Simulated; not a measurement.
# CH4BClN2: one molecule under many settings

Aim: run CH4BClN2 under a spread of inputs, and see what each costs and gives.

Computed with an electronic-structure code, Gaussian basis. Level: the settings change from run to run.

### Step 1. The molecule

The geometry comes from an earlier relaxation with PBE0-D4 in a triple-zeta def2 set; it is a stationary point, not always the lowest conformer.

SMILES `N=CNBCl`, 9 atoms, charge 0, spin multiplicity 1.

Atoms are counted from 1 here; the program's logs count them from 0.

Bond lengths: N1–C2 1.261 Å, N1–H6 1.016 Å, C2–N3 1.390 Å, C2–H7 1.096 Å, N3–B4 1.412 Å, N3–H8 1.008 Å, B4–Cl5 1.741 Å, B4–H9 1.193 Å. Angles: C2–N1–H6 110.1°, N1–C2–N3 123.7°, N1–C2–H7 124.4°, N3–C2–H7 111.9°, C2–N3–B4 132.9°, C2–N3–H8 112.5°, B4–N3–H8 114.5°, N3–B4–Cl5 124.7°, N3–B4–H9 116.8°, Cl5–B4–H9 118.4°.

### Step 2. B3LYP/6-31++G**

This run has charge +1, multiplicity 2, D4 dispersion, the search for lower states set to full.

Contents of in.yaml:

```yaml
crystal:
  periodic: [false, false, false]
  atoms:
    - {symbol: N, position_ang: [-0.228694, -0.381230, 1.644521]}
    - {symbol: C, position_ang: [0.566049, 0.186298, 0.847540]}
    - {symbol: N, position_ang: [0.355413, 0.266911, -0.524252]}
    - {symbol: B, position_ang: [-0.677944, -0.196026, -1.367037]}
    - {symbol: Cl, position_ang: [-2.082290, -1.070497, -0.826080]}
    - {symbol: H, position_ang: [0.125403, -0.318566, 2.594226]}
    - {symbol: H, position_ang: [1.501401, 0.673718, 1.146564]}
    - {symbol: H, position_ang: [1.096411, 0.756610, -1.000976]}
    - {symbol: H, position_ang: [-0.567350, 0.036481, -2.531506]}
basis:
  gaussian: {orbitals: "6-31++G**"}
total_charge: 1
magnetization: {spin_polarized: true, initial_magnetization: 1}
hamiltonian: {xc: {name: B3LYP}, dispersion: d4}
scf: {lower_state_search: full}
output: {forces: true}
```

Command:

```sh
dft run in.yaml --threads 2 --pin off --events-out ev --progress --plain --max-ram 4352MiB
```

Standard output (excerpt; [...] marks lines left out):

```text
Functional definition: B3LYP
  name "B3LYP"
  cite "Stephens, Devlin, Chabalowski & Frisch, J. Phys. Chem. 98, 11623 (1994) doi:10.1021/j100096a001"
  cite "Becke, Phys. Rev. A 38, 3098 (1988) doi:10.1103/PhysRevA.38.3098"
  cite "Lee, Yang & Parr, Phys. Rev. B 37, 785 (1988) doi:10.1103/PhysRevB.37.785"
  cite "Vosko, Wilk & Nusair, Can. J. Phys. 58, 1200 (1980) doi:10.1139/p80-159"
[...]
1105 factors; integrals over basis functions are off by at most 1.4e-3 eV
[...]
mean field -17273.48640789 eV, -634.7889171005 hartree, gradient 2.9e-7 eV, S^2 0.757476; 11 other end points of the search recorded, 0 dependent functions left out
[...]
reference -17273.48671832 eV, -634.7889285084 hartree; 23, 22 occupied and 100, 101 virtual orbitals, 1105 factors
Total energy: -17273.75663271 eV, -634.7988476794 hartree
Atom 0 at    -0.228694    -0.381230     1.644521 Å, force     1.178372     0.615834     0.321575 eV/Å
Atom 1 at     0.566049     0.186298     0.847540 Å, force    -0.890378    -0.129402    -2.569921 eV/Å
Atom 2 at     0.355413     0.266911    -0.524252 Å, force     0.632866     0.253365     0.739615 eV/Å
Atom 3 at    -0.677944    -0.196026    -1.367037 Å, force    -0.221582    -0.067902    -0.379278 eV/Å
Atom 4 at    -2.082290    -1.070497    -0.826080 Å, force     0.206091     0.026629     0.615863 eV/Å
Atom 5 at     0.125403    -0.318566     2.594226 Å, force    -1.030738    -0.719565     0.956350 eV/Å
Atom 6 at     1.501401     0.673718     1.146564 Å, force    -0.028004    -0.087020     0.472157 eV/Å
Atom 7 at     1.096411     0.756610    -1.000976 Å, force     0.262938     0.178339    -0.201159 eV/Å
Atom 8 at    -0.567350     0.036481    -2.531506 Å, force    -0.109566    -0.070279     0.044798 eV/Å
Dipole moment:     0.874669     0.444123     0.358311 e Å
```

Wall time 45 s (2 threads of Arm Neoverse V1, shared host); peak memory 0.52 GiB.

Largest force 2.723 eV/Å, ⟨S²⟩ 0.757.

### Step 3. B3LYP5/ANO-RCC-VTZP

This run has unrestricted orbitals, the search for lower states set to full.

in.yaml: that of step 2 with these lines changed.

```diff
@@ -13,6 +13,5 @@
 basis:
-  gaussian: {orbitals: "6-31++G**"}
-total_charge: 1
-magnetization: {spin_polarized: true, initial_magnetization: 1}
-hamiltonian: {xc: {name: B3LYP}, dispersion: d4}
+  gaussian: {orbitals: ANO-RCC-VTZP}
+magnetization: {spin_polarized: true, initial_magnetization: 0}
+hamiltonian: {xc: {name: B3LYP5}}
 scf: {lower_state_search: full}
```

Launched as before.

Standard output (excerpt; [...] marks lines left out):

```text
Functional definition: B3LYP5
  name "B3LYP5"
  cite "Stephens, Devlin, Chabalowski & Frisch, J. Phys. Chem. 98, 11623 (1994) doi:10.1021/j100096a001"
  cite "Becke, Phys. Rev. A 38, 3098 (1988) doi:10.1103/PhysRevA.38.3098"
  cite "Lee, Yang & Parr, Phys. Rev. B 37, 785 (1988) doi:10.1103/PhysRevB.37.785"
  cite "Vosko, Wilk & Nusair, Can. J. Phys. 58, 1200 (1980) doi:10.1139/p80-159"
[...]
1518 factors; their error is unknown
[...]
mean field -17322.26793651 eV, -636.5816052119 hartree, gradient 1.5e-5 eV, S^2 0.000000; 0 other end points of the search recorded, 0 dependent functions left out
[...]
reference -17322.26821635 eV, -636.5816154959 hartree; 23, 23 occupied and 187, 187 virtual orbitals, 1518 factors
Total energy: -17322.26821635 eV, -636.5816154959 hartree
Relativity: scalar
Atom 0 at    -0.228694    -0.381230     1.644521 Å, force    -0.064284    -0.068495     0.222332 eV/Å
Atom 1 at     0.566049     0.186298     0.847540 Å, force     0.242991     0.124461     0.094256 eV/Å
Atom 2 at     0.355413     0.266911    -0.524252 Å, force     0.044896     0.055695    -0.212094 eV/Å
Atom 3 at    -0.677944    -0.196026    -1.367037 Å, force     0.139015     0.122093    -0.289424 eV/Å
Atom 4 at    -2.082290    -1.070497    -0.826080 Å, force    -0.257996    -0.152312     0.039495 eV/Å
Atom 5 at     0.125403    -0.318566     2.594226 Å, force    -0.032477    -0.022468     0.024513 eV/Å
Atom 6 at     1.501401     0.673718     1.146564 Å, force    -0.067467    -0.037309    -0.006531 eV/Å
Atom 7 at     1.096411     0.756610    -1.000976 Å, force     0.009128     0.004949     0.001160 eV/Å
Atom 8 at    -0.567350     0.036481    -2.531506 Å, force    -0.013807    -0.026615     0.126292 eV/Å
Dipole moment:     0.706380     0.396251     0.030746 e Å
```

Wall time 21 s (2 threads of Arm Neoverse V1, shared host); peak memory 0.83 GiB.

Largest force 0.344 eV/Å, dipole 3.89 D, ⟨S²⟩ 0.000.

### Step 4. r2SCAN50/aug-cc-pVDZ

Set apart from the defaults: coordinates scaled by 1.25, D3(BJ) with three-body dispersion.

Contents of in.yaml:

```yaml
crystal:
  periodic: [false, false, false]
  atoms:
    - {symbol: N, position_ang: [-0.285867, -0.476538, 2.055652]}
    - {symbol: C, position_ang: [0.707562, 0.232873, 1.059425]}
    - {symbol: N, position_ang: [0.444266, 0.333639, -0.655315]}
    - {symbol: B, position_ang: [-0.847430, -0.245032, -1.708796]}
    - {symbol: Cl, position_ang: [-2.602862, -1.338121, -1.032600]}
    - {symbol: H, position_ang: [0.156754, -0.398207, 3.242782]}
    - {symbol: H, position_ang: [1.876751, 0.842147, 1.433205]}
    - {symbol: H, position_ang: [1.370513, 0.945763, -1.251220]}
    - {symbol: H, position_ang: [-0.709187, 0.045602, -3.164383]}
basis:
  gaussian: {orbitals: aug-cc-pVDZ}
hamiltonian: {xc: {name: r2SCAN50}, dispersion: d3bjatm}
```

Launched as before.

Standard output (excerpt; [...] marks lines left out):

```text
Functional definition: r2SCAN50
  name "r2SCAN50"
  cite "Bursch, Neugebauer, Ehlert & Grimme, J. Chem. Phys. 156, 134105 (2022) doi:10.1063/5.0086040"
  cite "Furness, Kaplan, Ning, Perdew & Sun, J. Phys. Chem. Lett. 11, 8208 (2020) doi:10.1021/acs.jpclett.0c02405"
  cite "Furness, Kaplan, Ning, Perdew & Sun, J. Phys. Chem. Lett. 11, 9248 (2020) doi:10.1021/acs.jpclett.0c03077"
  parent r2scan
[...]
1674 factors; their error is unknown
[...]
mean field -17268.07882835 eV, -634.5901922177 hartree, gradient 4.2e-5 eV, S^2 0.000000; 0 other end points of the search recorded, 0 dependent functions left out
reference -17268.07884392 eV, -634.5901927898 hartree; 23, 23 occupied and 132, 132 virtual orbitals, 1674 factors
Total energy: -17268.14599121 eV, -634.5926604074 hartree
```

Run time: 7 s. Hardware: 2 threads of Arm Neoverse V1, shared host.

### Step 5. r2SCAN50/def2-mTZVP

Set apart from the defaults: coordinates scaled by 0.92, finite nuclei, D4 dispersion.

Contents of in.yaml:

```yaml
crystal:
  periodic: [false, false, false]
  atoms:
    - {symbol: N, position_ang: [-0.210398, -0.350732, 1.512960]}
    - {symbol: C, position_ang: [0.520765, 0.171395, 0.779737]}
    - {symbol: N, position_ang: [0.326980, 0.245558, -0.482312]}
    - {symbol: B, position_ang: [-0.623709, -0.180343, -1.257674]}
    - {symbol: Cl, position_ang: [-1.915707, -0.984857, -0.759994]}
    - {symbol: H, position_ang: [0.115371, -0.293080, 2.386687]}
    - {symbol: H, position_ang: [1.381289, 0.619821, 1.054839]}
    - {symbol: H, position_ang: [1.008698, 0.696081, -0.920898]}
    - {symbol: H, position_ang: [-0.521962, 0.033563, -2.328986]}
basis:
  gaussian: {orbitals: def2-mTZVP, nuclear_model: gaussian}
hamiltonian: {xc: {name: r2SCAN50}, dispersion: d4}
```

The command is unchanged.

Standard output (excerpt; [...] marks lines left out):

```text
Functional definition: r2SCAN50
  name "r2SCAN50"
  cite "Bursch, Neugebauer, Ehlert & Grimme, J. Chem. Phys. 156, 134105 (2022) doi:10.1063/5.0086040"
  cite "Furness, Kaplan, Ning, Perdew & Sun, J. Phys. Chem. Lett. 11, 8208 (2020) doi:10.1021/acs.jpclett.0c02405"
  cite "Furness, Kaplan, Ning, Perdew & Sun, J. Phys. Chem. Lett. 11, 9248 (2020) doi:10.1021/acs.jpclett.0c03077"
  parent r2scan
[...]
1159 factors; their error is unknown
[...]
mean field -17277.47554793 eV, -634.9355152930 hartree, gradient 5.0e-5 eV, S^2 0.000000; 0 other end points of the search recorded, 0 dependent functions left out
reference -17277.47555445 eV, -634.9355155326 hartree; 23, 23 occupied and 87, 87 virtual orbitals, 1159 factors
Total energy: -17277.53807080 eV, -634.9378129659 hartree
```

It took 3.6 s on 2 threads of Arm Neoverse V1, shared host.

### Step 6. revPBE/def2-TZVPP

Options: a point charge of 1.00 e beside it, high accuracy.

Contents of in.yaml:

```yaml
crystal:
  periodic: [false, false, false]
  atoms:
    - {symbol: N, position_ang: [-0.228694, -0.381230, 1.644521]}
    - {symbol: C, position_ang: [0.566049, 0.186298, 0.847540]}
    - {symbol: N, position_ang: [0.355413, 0.266911, -0.524252]}
    - {symbol: B, position_ang: [-0.677944, -0.196026, -1.367037]}
    - {symbol: Cl, position_ang: [-2.082290, -1.070497, -0.826080]}
    - {symbol: H, position_ang: [0.125403, -0.318566, 2.594226]}
    - {symbol: H, position_ang: [1.501401, 0.673718, 1.146564]}
    - {symbol: H, position_ang: [1.096411, 0.756610, -1.000976]}
    - {symbol: H, position_ang: [-0.567350, 0.036481, -2.531506]}
basis:
  gaussian: {orbitals: def2-TZVPP, point_charges: [{charge: 1.00, position_ang: [6.271, 0.269, -0.236]}]}
hamiltonian: {xc: {name: revPBE}}
accuracy: high
```

Launched as before.

Standard output:

```text
Functional definition: revPBE
  name "revPBE"
  cite "Zhang & Yang, Phys. Rev. Lett. 80, 890 (1998) doi:10.1103/PhysRevLett.80.890"
  cite "Perdew, Burke & Ernzerhof, Phys. Rev. Lett. 77, 3865 (1996) doi:10.1103/PhysRevLett.77.3865"
  parameter kappa = 1.245
  parameter beta = 0.06672455060314922
  exchange = pbe_x(kappa = kappa, mu = beta*pi^2/3)
  correlation = pbe_c(beta = beta)
3858 factors; integrals over basis functions are off by at most 3.3e-8 eV
mean field evaluation 1: about -17268.7166 eV, gradient 7.7e1 eV
mean field evaluation 2: about -17220.5276 eV, gradient 1.5e2 eV
mean field evaluation 4: about -17279.2312 eV, gradient 2.9e1 eV
mean field evaluation 8: about -17281.1415 eV, gradient 6.4e-1 eV
mean field evaluation 16: about -17281.1393 eV, gradient 5.1e-4 eV
mean field -17281.13933988 eV, -635.0701571636 hartree, gradient 3.5e-8 eV, S^2 0.000000; 0 other end points of the search recorded, 0 dependent functions left out
reference -17281.13934471 eV, -635.0701573413 hartree; 23, 23 occupied and 199, 199 virtual orbitals, 3858 factors
Total energy: -17281.13934471 eV, -635.0701573413 hartree
```

It took 18 s on 2 threads of Arm Neoverse V1, shared host; peak memory 1.2 GiB.

### Step 7. BHLYP/cc-pVDZ

Set apart from the defaults: atoms shaken by 0.03 Å, D3(BJ) with three-body dispersion.

Contents of in.yaml:

```yaml
crystal:
  periodic: [false, false, false]
  atoms:
    - {symbol: N, position_ang: [-0.198634, -0.396261, 1.660210]}
    - {symbol: C, position_ang: [0.564920, 0.237708, 0.846177]}
    - {symbol: N, position_ang: [0.358996, 0.273706, -0.529147]}
    - {symbol: B, position_ang: [-0.648048, -0.208673, -1.362655]}
    - {symbol: Cl, position_ang: [-2.075547, -1.070863, -0.777614]}
    - {symbol: H, position_ang: [0.110387, -0.272946, 2.601126]}
    - {symbol: H, position_ang: [1.563087, 0.657341, 1.167076]}
    - {symbol: H, position_ang: [1.051855, 0.717304, -1.020702]}
    - {symbol: H, position_ang: [-0.551201, 0.070505, -2.541037]}
basis:
  gaussian: {orbitals: cc-pVDZ}
hamiltonian: {xc: {name: BHLYP}, dispersion: d3bjatm}
```

The command is unchanged.

Standard output:

```text
Functional definition: BHLYP
  name "BHLYP"
  cite "Becke, J. Chem. Phys. 98, 1372 (1993) doi:10.1063/1.464304"
  cite "Becke, Phys. Rev. A 38, 3098 (1988) doi:10.1103/PhysRevA.38.3098"
  cite "Lee, Yang & Parr, Phys. Rev. B 37, 785 (1988) doi:10.1103/PhysRevB.37.785"
  parameter a = 0.5
  exchange = (1 - a)*b88_x + a*exact_x
  correlation = lyp_c
902 factors; integrals over basis functions are off by at most 1.2e-3 eV
mean field evaluation 1: about -17275.2153 eV, gradient 4.7e1 eV
mean field evaluation 2: about -17274.5253 eV, gradient 5.0e1 eV
mean field evaluation 4: about -17279.6919 eV, gradient 3.3e0 eV
mean field evaluation 8: about -17280.2256 eV, gradient 5.1e-1 eV
mean field evaluation 16: about -17280.2263 eV, gradient 2.2e-4 eV
mean field -17280.22634637 eV, -635.0366052711 hartree, gradient 5.2e-5 eV, S^2 0.000000; 0 other end points of the search recorded, 0 dependent functions left out
reference -17280.22650577 eV, -635.0366111289 hartree; 23, 23 occupied and 71, 71 virtual orbitals, 902 factors
Total energy: -17280.48640339 eV, -635.0461621902 hartree
```

Wall time 1.9 s (2 threads of Arm Neoverse V1, shared host).

### Step 8. LC-wPBE/6-31G

This run has unrestricted orbitals, atoms shaken by 0.03 Å, relativity set to scalar.

Contents of in.yaml:

```yaml
crystal:
  periodic: [false, false, false]
  atoms:
    - {symbol: N, position_ang: [-0.266986, -0.335717, 1.601598]}
    - {symbol: C, position_ang: [0.570267, 0.176051, 0.803181]}
    - {symbol: N, position_ang: [0.289436, 0.297570, -0.565224]}
    - {symbol: B, position_ang: [-0.705948, -0.179369, -1.342768]}
    - {symbol: Cl, position_ang: [-2.070815, -1.090381, -0.871029]}
    - {symbol: H, position_ang: [0.115378, -0.323693, 2.625732]}
    - {symbol: H, position_ang: [1.473089, 0.700810, 1.123326]}
    - {symbol: H, position_ang: [1.083922, 0.817874, -1.015855]}
    - {symbol: H, position_ang: [-0.563243, 0.055375, -2.525911]}
basis:
  gaussian: {orbitals: 6-31G}
magnetization: {spin_polarized: true, initial_magnetization: 0}
hamiltonian: {xc: {name: LC-wPBE}, pseudopotentials: {relativity: scalar}}
```

Launched as before.

Standard output (excerpt; [...] marks lines left out):

```text
Functional definition: LC-wPBE
  name "LC-wPBE"
  cite "Vydrov & Scuseria, J. Chem. Phys. 125, 234109 (2006) doi:10.1063/1.2409292"
  cite "Heyd & Scuseria, J. Chem. Phys. 120, 7274 (2004) doi:10.1063/1.1668634"
  cite "Ernzerhof & Perdew, J. Chem. Phys. 109, 3313 (1998) doi:10.1063/1.476928"
  cite "Perdew, Burke & Ernzerhof, Phys. Rev. Lett. 77, 3865 (1996) doi:10.1103/PhysRevLett.77.3865"
  parent pbe
[...]
785 factors; integrals over basis functions are off by at most 2.4e-4 eV
307 factors; integrals over basis functions are off by at most 1.7e-5 eV
[...]
mean field -17308.85677514 eV, -636.0887541217 hartree, gradient 4.4e-5 eV, S^2 0.000000; 0 other end points of the search recorded, 0 dependent functions left out
reference -17308.85677514 eV, -636.0887541219 hartree; 23, 23 occupied and 34, 34 virtual orbitals, 785 factors
Total energy: -17308.85677514 eV, -636.0887541219 hartree
Relativity: scalar
```

It took 1.8 s on 2 threads of Arm Neoverse V1, shared host.

⟨S²⟩ 0.000.

### Step 9. RPBE/def2-TZVPD

This run has high accuracy, the search for lower states set to off.

Contents of in.yaml:

```yaml
crystal:
  periodic: [false, false, false]
  atoms:
    - {symbol: N, position_ang: [-0.228694, -0.381230, 1.644521]}
    - {symbol: C, position_ang: [0.566049, 0.186298, 0.847540]}
    - {symbol: N, position_ang: [0.355413, 0.266911, -0.524252]}
    - {symbol: B, position_ang: [-0.677944, -0.196026, -1.367037]}
    - {symbol: Cl, position_ang: [-2.082290, -1.070497, -0.826080]}
    - {symbol: H, position_ang: [0.125403, -0.318566, 2.594226]}
    - {symbol: H, position_ang: [1.501401, 0.673718, 1.146564]}
    - {symbol: H, position_ang: [1.096411, 0.756610, -1.000976]}
    - {symbol: H, position_ang: [-0.567350, 0.036481, -2.531506]}
basis:
  gaussian: {orbitals: def2-TZVPD}
hamiltonian: {xc: {name: RPBE}}
accuracy: high
scf: {lower_state_search: off}
output: {forces: true}
```

Same command.

Standard output (excerpt; [...] marks lines left out):

```text
Functional definition: RPBE
  name "RPBE"
  cite "Hammer, Hansen & Nørskov, Phys. Rev. B 59, 7413 (1999) doi:10.1103/PhysRevB.59.7413"
  cite "Perdew, Burke & Ernzerhof, Phys. Rev. Lett. 77, 3865 (1996) doi:10.1103/PhysRevLett.77.3865"
[...]
3776 factors; integrals over basis functions are off by at most 3.9e-9 eV
[...]
mean field -17283.99095905 eV, -635.1749522354 hartree, gradient 1.6e-8 eV, S^2 0.000000; 0 other end points of the search recorded, 0 dependent functions left out
[...]
reference -17283.99096406 eV, -635.1749524193 hartree; 23, 23 occupied and 207, 207 virtual orbitals, 3776 factors
Total energy: -17283.99096406 eV, -635.1749524193 hartree
Atom 0 at    -0.228694    -0.381230     1.644521 Å, force    -0.918724    -0.596059     0.512291 eV/Å
Atom 1 at     0.566049     0.186298     0.847540 Å, force     0.696895     0.419514    -0.161891 eV/Å
Atom 2 at     0.355413     0.266911    -0.524252 Å, force     0.059986     0.048680    -0.105579 eV/Å
Atom 3 at    -0.677944    -0.196026    -1.367037 Å, force    -0.175128    -0.037805    -0.415017 eV/Å
Atom 4 at    -2.082290    -1.070497    -0.826080 Å, force    -0.432563    -0.255563     0.069495 eV/Å
Atom 5 at     0.125403    -0.318566     2.594226 Å, force     0.129429     0.011218     0.424349 eV/Å
Atom 6 at     1.501401     0.673718     1.146564 Å, force     0.294983     0.157513     0.068551 eV/Å
Atom 7 at     1.096411     0.756610    -1.000976 Å, force     0.325993     0.213261    -0.195132 eV/Å
Atom 8 at    -0.567350     0.036481    -2.531506 Å, force     0.019128     0.039241    -0.197067 eV/Å
Dipole moment:     0.675492     0.376965     0.042854 e Å
Checks for a lower state left out: stability, starts, cluster_reference, orbital_swaps, neighbouring_geometries, increment
```

Wall time 23 s (2 threads of Arm Neoverse V1, shared host); peak memory 1 GiB.

Largest force 1.209 eV/Å, dipole 3.72 D.

### Step 10. The runs in one table

```tsv
level	charge	multiplicity	geometry	functions	energy (eV)	time
B3LYP/6-31++G**	1	2	relaxed	123	-17273.757	45 s
B3LYP5/ANO-RCC-VTZP	0	1	relaxed	210	-17322.268	21 s
r2SCAN50/aug-cc-pVDZ	0	1	scaled	155	-17268.146	7 s
r2SCAN50/def2-mTZVP	0	1	scaled	110	-17277.538	3.6 s
revPBE/def2-TZVPP	0	1	relaxed, point charge	222	-17281.139	18 s
BHLYP/cc-pVDZ	0	1	shaken	94	-17280.486	1.9 s
LC-wPBE/6-31G	0	1	shaken	57	-17308.857	1.8 s
RPBE/def2-TZVPD	0	1	relaxed	230	-17283.991	23 s
```

### Step 11. Results

| quantity | value |
| --- | --- |
| runs | 8 |
| quickest | LC-wPBE/6-31G, 1.8 s |
| slowest | B3LYP/6-31++G**, 45 s |
| spread of total energies, same state and geometry | 38.3 eV |
| dipole, same state and geometry | 3.72 to 3.89 D |

**Reading.** Run time spans a factor of 25, from LC-wPBE/6-31G to B3LYP/6-31++G**. The jobs differ in tasks and options as well as level. Total energies at one charge and spin differ by 38 eV between levels, so only differences within one level mean anything. Some of these runs are scalar-relativistic and others not, which shifts the totals of all-electron atoms past neon by eV; core potentials, where a basis has them, take the core out of the total altogether. At the PBE0-D4/def2-TZVP geometry and in the same state, runs without warnings or point charges leave forces up to 1.21 eV/Å (RPBE/def2-TZVPD).
